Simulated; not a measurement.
# B3H3F2: trial inputs and their diagnosis

Aim: try 3 inputs for B3H3F2 as typed, read how each ends, and find what has to change.

Program: an electronic-structure code, Gaussian basis. Level of theory: the settings change from run to run. These are calculated values, not measurements.

### Step 1. The geometry

The structure was relaxed beforehand with PBE0-D4 in a triple-zeta def2 set.

SMILES `BB(F)BF`, 8 atoms, charge 0, spin multiplicity 1.

Atoms are counted from 1 here; the program's logs count them from 0.

Bond lengths: B1–B2 1.673 Å, B1–H6 1.199 Å, B1–H7 1.198 Å, B2–F3 1.339 Å, B2–B4 1.727 Å, B4–F5 1.326 Å, B4–H8 1.206 Å. Angles: B2–B1–H6 121.2°, B2–B1–H7 122.1°, H6–B1–H7 116.3°, B1–B2–F3 122.2°, B1–B2–B4 120.8°, F3–B2–B4 116.9°, B2–B4–F5 120.5°, B2–B4–H8 123.6°, F5–B4–H8 115.9°.

### Step 2. Input 1

in.yaml reads:

```yaml
crystal:
  periodic: [false, false, false]
  atoms:
    - {symbol: B, position_ang: [-0.179088, 1.365801, 0.577168]}
    - {symbol: B, position_ang: [0.566449, -0.106012, 0.299911]}
    - {symbol: F, position_ang: [1.727513, -0.439101, 0.878785]}
    - {symbol: B, position_ang: [-0.161188, -1.286789, -0.728289]}
    - {symbol: F, position_ang: [-0.064198, -1.181324, -2.046041]}
    - {symbol: H, position_ang: [0.031740, 2.312149, -0.127613]}
    - {symbol: H, position_ang: [-1.029284, 1.502565, 1.410698]}
    - {symbol: Xx, position_ang: [-0.799844, -2.224389, -0.320318]}
basis:
  gaussian: {orbitals: def2-TZVP}
hamiltonian: {xc: {name: BHLYP}, dispersion: d4}
output: {forces: true}
```

On the command line:

```console
$ dft run in.yaml --threads 2 --pin off --events-out ev --progress --plain --max-ram 4352MiB
```

Log:

```text
Error: YAML parse error: error: line 11 column 16: `Xx` is not an element symbol (H … Og, case-exact)
  --> <input>:11:16
   |
 9 |     - {symbol: H, position_ang: [0.031740, 2.312149, -0.127613]}
10 |     - {symbol: H, position_ang: [-1.029284, 1.502565, 1.410698]}
11 |     - {symbol: Xx, position_ang: [-0.799844, -2.224389, -0.320318]}
   |                ^ `Xx` is not an element symbol (H … Og, case-exact)
12 | basis:
13 |   gaussian: {orbitals: def2-TZVP}
   |
```

It took 0.05 s on 2 threads of Arm Neoverse V1, shared host.

**Diagnosis.** The program refused the input. An element symbol is wrong. Fix: correct the symbol.

### Step 3. Input 2

in.yaml reads:

```yaml
crystal:
  periodic: [true, true, true]
  atoms:
    - {symbol: B, position_ang: [-0.179088, 1.365801, 0.577168]}
    - {symbol: B, position_ang: [0.566449, -0.106012, 0.299911]}
    - {symbol: F, position_ang: [1.727513, -0.439101, 0.878785]}
    - {symbol: B, position_ang: [-0.161188, -1.286789, -0.728289]}
    - {symbol: F, position_ang: [-0.064198, -1.181324, -2.046041]}
    - {symbol: H, position_ang: [0.031740, 2.312149, -0.127613]}
    - {symbol: H, position_ang: [-1.029284, 1.502565, 1.410698]}
    - {symbol: H, position_ang: [-0.799844, -2.224389, -0.320318]}
basis:
  gaussian: {orbitals: def2-SVP}
total_charge: 1
magnetization: {spin_polarized: true, initial_magnetization: 1}
hamiltonian: {xc: {name: HF}}
correlation: {method: mp2}
output: {forces: true}
```

The command is unchanged.

Log:

```text
Error: YAML parse error: error: line 2 column 3: crystal: missing field `lattice` (a structure is typed as `lattice` and `atoms`, a molecule's as `atoms` in Å alone, or read from a run's directory, `checkpoint`)
 --> <input>:2:3
  |
1 | crystal:
2 |   periodic: [true, true, true]
  |   ^ crystal: missing field `lattice` (a structure is typed as `lattice` and `atoms`, a molecule's as `atoms` in Å alone, or read from a run's directory, `checkpoint`)
3 |   atoms:
4 |     - {symbol: B, position_ang: [-0.179088, 1.365801, 0.577168]}
  |
```

Wall time 0.05 s (2 threads of Arm Neoverse V1, shared host).

**Diagnosis.** The program refused the input. The molecule is marked periodic without a cell. It also asks for charge 1 and multiplicity 2, another species or state than the molecule above. To mend it, set periodic to false, or give a lattice, and set charge and spin to those of the species named.

### Step 4. Input 3

in.yaml reads:

```yaml
crystal:
  periodic: [false, false, false]
  atoms:
    - {symbol: B, position_ang: [-0.107453, 0.956060, 0.404017]}
    - {symbol: B, position_ang: [0.396514, -0.063607, 0.179946]}
    - {symbol: F, position_ang: [1.036508, -0.307371, 0.527271]}
    - {symbol: B, position_ang: [-0.096713, -0.900753, -0.436974]}
    - {symbol: F, position_ang: [-0.044939, -0.708794, -1.227625]}
    - {symbol: H, position_ang: [0.022218, 1.387290, -0.076568]}
    - {symbol: H, position_ang: [-0.720499, 1.051796, 0.846419]}
    - {symbol: H, position_ang: [-0.479906, -1.557072, -0.192191]}
basis:
  gaussian: {orbitals: "6-31G*"}
hamiltonian: {xc: {name: HSE06}, dispersion: d4}
accuracy: high
output: {forces: true}
```

Same command.

Log, cut to the lines that bear on the results:

```text
Functional definition: HSE06
  name "HSE06"
  cite "Heyd, Scuseria & Ernzerhof, J. Chem. Phys. 118, 8207 (2003) doi:10.1063/1.1564060"
  cite "Krukau, Vydrov, Izmaylov & Scuseria, J. Chem. Phys. 125, 224106 (2006) doi:10.1063/1.2404663"
  cite "Heyd & Scuseria, J. Chem. Phys. 120, 7274 (2004) doi:10.1063/1.1668634"
  cite "Ernzerhof & Perdew, J. Chem. Phys. 109, 3313 (1998) doi:10.1063/1.476928"
  cite "Perdew, Burke & Ernzerhof, Phys. Rev. Lett. 77, 3865 (1996) doi:10.1103/PhysRevLett.77.3865"
  parent pbe
[...]
  # The whole range is PBE's own exchange, as in plane waves. The composition of these papers is wPBEh.
[...]
1736 factors; integrals over basis functions are off by at most 3.2e-9 eV
76 factors; integrals over basis functions are off by at most 9.4e-10 eV
[...]
mean field -7415.47710109 eV, -272.5137570740 hartree, gradient 7.2e-9 eV, S^2 0.000000; 0 other end points of the search recorded, 0 dependent functions left out
[...]
reference -7415.47710347 eV, -272.5137571615 hartree; 18, 18 occupied and 63, 63 virtual orbitals, 1736 factors
Total energy: -7415.57565717 eV, -272.5173789432 hartree
Atom 0 at    -0.107453     0.956060     0.404017 Å, force    -3.110201   -17.763463    25.912550 eV/Å
Atom 1 at     0.396514    -0.063607     0.179946 Å, force  -130.395059    70.050786   -59.818245 eV/Å
Atom 2 at     1.036508    -0.307371     0.527271 Å, force   168.757394   -72.666581    85.202809 eV/Å
Atom 3 at    -0.096713    -0.900753    -0.436974 Å, force   -16.844414   -30.567882   110.038127 eV/Å
Atom 4 at    -0.044939    -0.708794    -1.227625 Å, force    11.306952    30.526862  -147.918407 eV/Å
Atom 5 at     0.022218     1.387290    -0.076568 Å, force    10.217078    40.858665   -45.839685 eV/Å
Atom 6 at    -0.720499     1.051796     0.846419 Å, force   -27.397992     4.927362    21.033600 eV/Å
Atom 7 at    -0.479906    -1.557072    -0.192191 Å, force   -12.533757   -25.365750    11.389251 eV/Å
Dipole moment:     0.412105    -0.653248    -0.418006 e Å
```

Wall time 5.5 s (2 threads of Arm Neoverse V1, shared host); peak memory 0.25 GiB.

What is wrong: The run converged, but a converged run isn't a right one. The geometry is squeezed well below its size. The shortest distance is 0.66 Å (B1–H6), against 1.20 Å in the relaxed molecule. Its energy is no property of the relaxed molecule. Fix: use the relaxed coordinates.

### Step 5. How the tries ended

| input | level | ended | cause | time |
| --- | --- | --- | --- | --- |
| 1 | BHLYP/def2-TZVP | refused | an element symbol is wrong | 0.05 s |
| 2 | MP2/def2-SVP | refused | the molecule is marked periodic without a cell | 0.05 s |
| 3 | HSE06/6-31G* | converged | the geometry is squeezed well below its size | 5.5 s |

2 refused, 1 converged. A refusal costs next to no computing time. The dangerous case is the input that converges on a wrong geometry, charge, spin, basis or grid: often only a look at the input shows it.
